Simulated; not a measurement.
# C₂ClF₂Si radical: single points with varied inputs, part 2 of 2

Gaussian basis; the settings change from run to run. The steps go on from the part before.

## 7. B2PLYP/aug-cc-pVDZ

Set apart from the defaults: atoms shaken by 0.03 Å.

in.yaml

```yaml
crystal:
  periodic: [false, false, false]
  atoms:
    - {symbol: C, position_ang: [1.001623, -1.764996, 1.631016]}
    - {symbol: C, position_ang: [0.526378, -0.877349, 0.786416]}
    - {symbol: Si, position_ang: [-0.187854, 0.320198, -0.346365]}
    - {symbol: F, position_ang: [-1.037248, -0.393902, -1.503360]}
    - {symbol: F, position_ang: [1.058266, 1.014448, -1.131963]}
    - {symbol: Cl, position_ang: [-1.256443, 1.694845, 0.528328]}
basis:
  gaussian: {orbitals: aug-cc-pVDZ}
magnetization: {spin_polarized: true, initial_magnetization: 1}
hamiltonian: {xc: {name: B2PLYP}}
```

Run with:

```console
> dft run in.yaml --threads 2 --pin off --events-out ev --progress --plain --max-ram 22528MiB --backend cpu
```

What it wrote:

```text
Functional definition: B2PLYP
  name "B2PLYP"
  cite "Grimme, J. Chem. Phys. 124, 034108 (2006) doi:10.1063/1.2148954"
  cite "Becke, Phys. Rev. A 38, 3098 (1988) doi:10.1103/PhysRevA.38.3098"
  cite "Lee, Yang & Parr, Phys. Rev. B 37, 785 (1988) doi:10.1103/PhysRevB.37.785"
  parameter a = 0.53
  parameter c = 0.27
  exchange = (1 - a)*b88_x + a*exact_x
  correlation = (1 - c)*lyp_c + c*(mp2_os + mp2_ss)
1446 factors; integrals over basis functions are off by at most 3.7e-4 eV
mean field evaluation 1: about -27881.4227 eV, gradient 3.5e1 eV
mean field evaluation 2: about -27881.4239 eV, gradient 3.5e1 eV
mean field evaluation 4: about -27887.5096 eV, gradient 3.9e0 eV
mean field evaluation 8: about -27887.7752 eV, gradient 5.3e-1 eV
mean field evaluation 16: about -27887.8616 eV, gradient 1.4e-1 eV
mean field evaluation 32: about -27887.8841 eV, gradient 2.8e-4 eV
mean field evaluation 64: about -27887.8135 eV, gradient 2.2e0 eV
mean field -27887.88409136 eV, -1024.8608372709 hartree, gradient 3.1e-6 eV, S^2 0.767469; 4 other end points of the search recorded, 0 dependent functions left out
14 core orbitals not correlated: weight in the atoms' cores, before any rotation towards them, 1.000 or more for the frozen orbitals, at most 0.000 for the correlated occupied ones
reference -27887.88428809 eV, -1024.8608445003 hartree; 17, 16 occupied and 115, 116 virtual orbitals, 1446 factors
second order -28.26183074 eV of doubles, -0.00000000 eV of singles
Total energy: -27895.51498239 eV, -1025.1412673436 hartree
```

It took 33 s on 2 threads of AMD EPYC 7R13, shared host; peak memory 0.65 GiB.

⟨S²⟩ 0.767.

## 8. PBE-QIDH/aug-cc-pVDZ

Set apart from the defaults: relativity set to none, the search for lower states set to full.

in.yaml

```yaml
crystal:
  periodic: [false, false, false]
  atoms:
    - {symbol: C, position_ang: [0.940304, -1.735369, 1.551239]}
    - {symbol: C, position_ang: [0.505558, -0.918995, 0.771850]}
    - {symbol: Si, position_ang: [-0.149245, 0.303816, -0.374360]}
    - {symbol: F, position_ang: [-1.029172, -0.411465, -1.463251]}
    - {symbol: F, position_ang: [1.037331, 1.022192, -1.114331]}
    - {symbol: Cl, position_ang: [-1.262676, 1.675821, 0.582653]}
basis:
  gaussian: {orbitals: aug-cc-pVDZ}
magnetization: {spin_polarized: true, initial_magnetization: 1}
hamiltonian: {xc: {name: PBE-QIDH}, pseudopotentials: {relativity: none}}
scf: {lower_state_search: full}
```

Launched as before.

What it wrote:

```text
Functional definition: PBE-QIDH
  name "PBE-QIDH"
  cite "Brémond, Sancho-García, Pérez-Jiménez & Adamo, J. Chem. Phys. 141, 031101 (2014) doi:10.1063/1.4890314"
  cite "Perdew, Burke & Ernzerhof, Phys. Rev. Lett. 77, 3865 (1996) doi:10.1103/PhysRevLett.77.3865"
  parameter a = 3^(-1/3)
  parameter c = 1/3
  exchange = (1 - a)*pbe_x + a*exact_x
  correlation = (1 - c)*pbe_c + c*(mp2_os + mp2_ss)
1446 factors; integrals over basis functions are off by at most 2.1e-4 eV
mean field evaluation 1: about -27872.5404 eV, gradient 3.1e1 eV
mean field evaluation 2: about -27872.5409 eV, gradient 3.1e1 eV
mean field evaluation 4: about -27877.1432 eV, gradient 3.4e0 eV
mean field evaluation 8: about -27877.3905 eV, gradient 6.8e-1 eV
mean field evaluation 16: about -27877.4514 eV, gradient 8.1e-3 eV
mean field evaluation 32: about -27833.6904 eV, gradient 8.7e1 eV
mean field evaluation 64: about -27877.4514 eV, gradient 4.3e-6 eV
mean field evaluation 96: about -27876.7831 eV, gradient 3.4e0 eV
mean field -27877.45137728 eV, -1024.4774420997 hartree, gradient 8.5e-6 eV, S^2 0.902014; 3 other end points of the search recorded, 0 dependent functions left out
14 core orbitals not correlated: weight in the atoms' cores, before any rotation towards them, 1.000 or more for the frozen orbitals, at most 0.000 for the correlated occupied ones
reference -27877.45139983 eV, -1024.4774429285 hartree; 17, 16 occupied and 115, 116 virtual orbitals, 1446 factors
second order -26.22204203 eV of doubles, -0.00000000 eV of singles
Total energy: -27886.19208051 eV, -1024.7986570187 hartree
```

Wall time 24 s (2 threads of AMD EPYC 7R13, shared host); peak memory 0.72 GiB.

⟨S²⟩ 0.902. The spin excess of 0.15 shows a contaminated determinant.

## 9. PBE-QIDH/aug-cc-pVTZ

This run has the search for lower states set to light.

Changes to in.yaml since step 8:

```diff
@@ -10,5 +10,6 @@
 basis:
-  gaussian: {orbitals: aug-cc-pVDZ}
+  gaussian: {orbitals: aug-cc-pVTZ}
 magnetization: {spin_polarized: true, initial_magnetization: 1}
-hamiltonian: {xc: {name: PBE-QIDH}, pseudopotentials: {relativity: none}}
-scf: {lower_state_search: full}
+hamiltonian: {xc: {name: PBE-QIDH}}
+scf: {lower_state_search: light}
+output: {forces: true}
```

Run with:

```console
> dft run in.yaml --threads 2 --pin off --events-out ev --progress --plain --max-ram 22528MiB --backend cuda --devices 0, --max-vram 18GiB
```

What it wrote:

```text
Functional definition: PBE-QIDH
  name "PBE-QIDH"
  cite "Brémond, Sancho-García, Pérez-Jiménez & Adamo, J. Chem. Phys. 141, 031101 (2014) doi:10.1063/1.4890314"
  cite "Perdew, Burke & Ernzerhof, Phys. Rev. Lett. 77, 3865 (1996) doi:10.1103/PhysRevLett.77.3865"
  parameter a = 3^(-1/3)
  parameter c = 1/3
  exchange = (1 - a)*pbe_x + a*exact_x
  correlation = (1 - c)*pbe_c + c*(mp2_os + mp2_ss)
1699 factors; integrals over basis functions are off by at most 6.6e-4 eV
mean field evaluation 1: about -27875.3559 eV, gradient 3.3e1 eV
mean field evaluation 2: about -27875.5791 eV, gradient 3.4e1 eV
mean field evaluation 4: about -27880.3965 eV, gradient 3.6e0 eV
mean field evaluation 8: about -27880.6072 eV, gradient 1.1e0 eV
mean field evaluation 16: about -27880.7186 eV, gradient 4.3e-2 eV
mean field evaluation 32: about -27880.7187 eV, gradient 3.2e-5 eV
mean field -27880.71873993 eV, -1024.5975154624 hartree, gradient 4.3e-6 eV, S^2 0.902029; 0 other end points of the search recorded, 0 dependent functions left out
14 core orbitals not correlated: weight in the atoms' cores, before any rotation towards them, 1.000 or more for the frozen orbitals, at most 0.000 for the correlated occupied ones
reference -27880.71876209 eV, -1024.5975162767 hartree; 17, 16 occupied and 253, 254 virtual orbitals, 1699 factors
second order -32.51308421 eV of doubles, -0.00000000 eV of singles
the calculation of the forces begins
Total energy: -27891.55645682 eV, -1024.9957942122 hartree
Atom 0 at     0.940304    -1.735369     1.551239 Å, force    -0.287052     0.538340    -0.511703 eV/Å
Atom 1 at     0.505558    -0.918995     0.771850 Å, force     0.300735    -0.562575     0.530220 eV/Å
Atom 2 at    -0.149245     0.303816    -0.374360 Å, force    -0.009793     0.019310    -0.021217 eV/Å
Atom 3 at    -1.029172    -0.411465    -1.463251 Å, force     0.003789     0.008916     0.007231 eV/Å
Atom 4 at     1.037331     1.022192    -1.114331 Å, force    -0.011057    -0.001381     0.004740 eV/Å
Atom 5 at    -1.262676     1.675821     0.582653 Å, force     0.003379    -0.002610    -0.009271 eV/Å
Dipole moment:     0.043382    -0.121440     0.242038 e Å
```

Wall time 5.5 s (1 × H100 (card shared with other runs) with 2 threads of AMD EPYC 7R13, shared host); peak host memory 1.8 GiB.

Largest force 0.829 eV/Å, dipole 1.32 D, ⟨S²⟩ 0.902. The spin excess of 0.15 shows a contaminated determinant.

## 10. revPBE/cc-pCVTZ

Set apart from the defaults: density fitting with def2-universal-jkfit.

Changes to in.yaml since step 9:

```diff
@@ -10,6 +10,4 @@
 basis:
-  gaussian: {orbitals: aug-cc-pVTZ}
+  gaussian: {orbitals: cc-pCVTZ, fitting: {mean_field: def2-universal-jkfit}}
 magnetization: {spin_polarized: true, initial_magnetization: 1}
-hamiltonian: {xc: {name: PBE-QIDH}}
-scf: {lower_state_search: light}
-output: {forces: true}
+hamiltonian: {xc: {name: revPBE}}
```

Launched as before.

What it wrote:

```text
Functional definition: revPBE
  name "revPBE"
  cite "Zhang & Yang, Phys. Rev. Lett. 80, 890 (1998) doi:10.1103/PhysRevLett.80.890"
  cite "Perdew, Burke & Ernzerhof, Phys. Rev. Lett. 77, 3865 (1996) doi:10.1103/PhysRevLett.77.3865"
  parameter kappa = 1.245
  parameter beta = 0.06672455060314922
  exchange = pbe_x(kappa = kappa, mu = beta*pi^2/3)
  correlation = pbe_c(beta = beta)
560 factors; integrals over basis functions are off by at most 2.0e1 eV
mean field evaluation 1: about -27885.6915 eV, gradient 5.6e1 eV
mean field evaluation 2: about -27608.4545 eV, gradient 1.8e2 eV
mean field evaluation 4: about -27903.0822 eV, gradient 2.3e1 eV
mean field evaluation 8: about -27905.7260 eV, gradient 6.5e-1 eV
mean field evaluation 16: about -27905.7310 eV, gradient 1.2e-2 eV
mean field evaluation 32: about -27904.9658 eV, gradient 9.3e0 eV
mean field -27905.73097986 eV, -1025.5166983262 hartree, gradient 2.6e-5 eV, S^2 0.772959; 6 other end points of the search recorded, 0 dependent functions left out
reference -27905.73102638 eV, -1025.5167000356 hartree; 31, 30 occupied and 259, 260 virtual orbitals, 560 factors
Total energy: -27905.73102638 eV, -1025.5167000356 hartree
```

Run time: 4.4 s. Hardware: 1 × H100 (card shared with other runs) with 2 threads of AMD EPYC 7R13, shared host; peak host memory 0.84 GiB.

⟨S²⟩ 0.773.

## 11. The runs in one table

| level | charge | multiplicity | geometry | functions | energy (eV) | time |
| --- | --- | --- | --- | --- | --- | --- |
| PBE-QIDH/aug-cc-pVDZ | 0 | 2 | relaxed | 146 | -27886.189 | 6 s |
| CAM-B3LYP/cc-pVDZ | 0 | 2 | relaxed | 92 | -27905.743 | 8 s |
| LC-wPBE/STO-3G | 0 | 4 | relaxed | 38 | -27555.246 | 12 s |
| BHLYP/aug-pcseg-2 | 0 | 4 | relaxed | 284 | -27904.638 | 9 s |
| B3LYP/6-31G | 0 | 2 | relaxed | 62 | -27903.069 | 4.8 s |
| B2PLYP/aug-cc-pVDZ | 0 | 2 | shaken | 146 | -27895.515 | 33 s |
| PBE-QIDH/aug-cc-pVDZ | 0 | 2 | relaxed | 146 | -27886.192 | 24 s |
| PBE-QIDH/aug-cc-pVTZ | 0 | 2 | relaxed | 284 | -27891.556 | 5.5 s |
| revPBE/cc-pCVTZ | 0 | 2 | relaxed | 290 | -27905.731 | 4.4 s |

## 12. Summary of results

This closing draws on all 2 parts.

```
                                         quantity                     value
                                             runs                         9
                                         quickest    revPBE/cc-pCVTZ, 4.4 s
                                          slowest  B2PLYP/aug-cc-pVDZ, 33 s
spread of total energies, same state and geometry                   19.6 eV
                  dipole, same state and geometry            1.27 to 2.14 D
```

In words: B2PLYP/aug-cc-pVDZ took 7 times as long as revPBE/cc-pCVTZ. The jobs differ in tasks and options as well as level. The totals spread over 20 eV; they can't be compared across methods or bases. At the PBE0-D4/def2-TZVP geometry and in the same state, runs without warnings or point charges leave forces up to 4.06 eV/Å (B3LYP/6-31G). At that geometry and state the dipole changes by 69 % between the lowest and highest value.
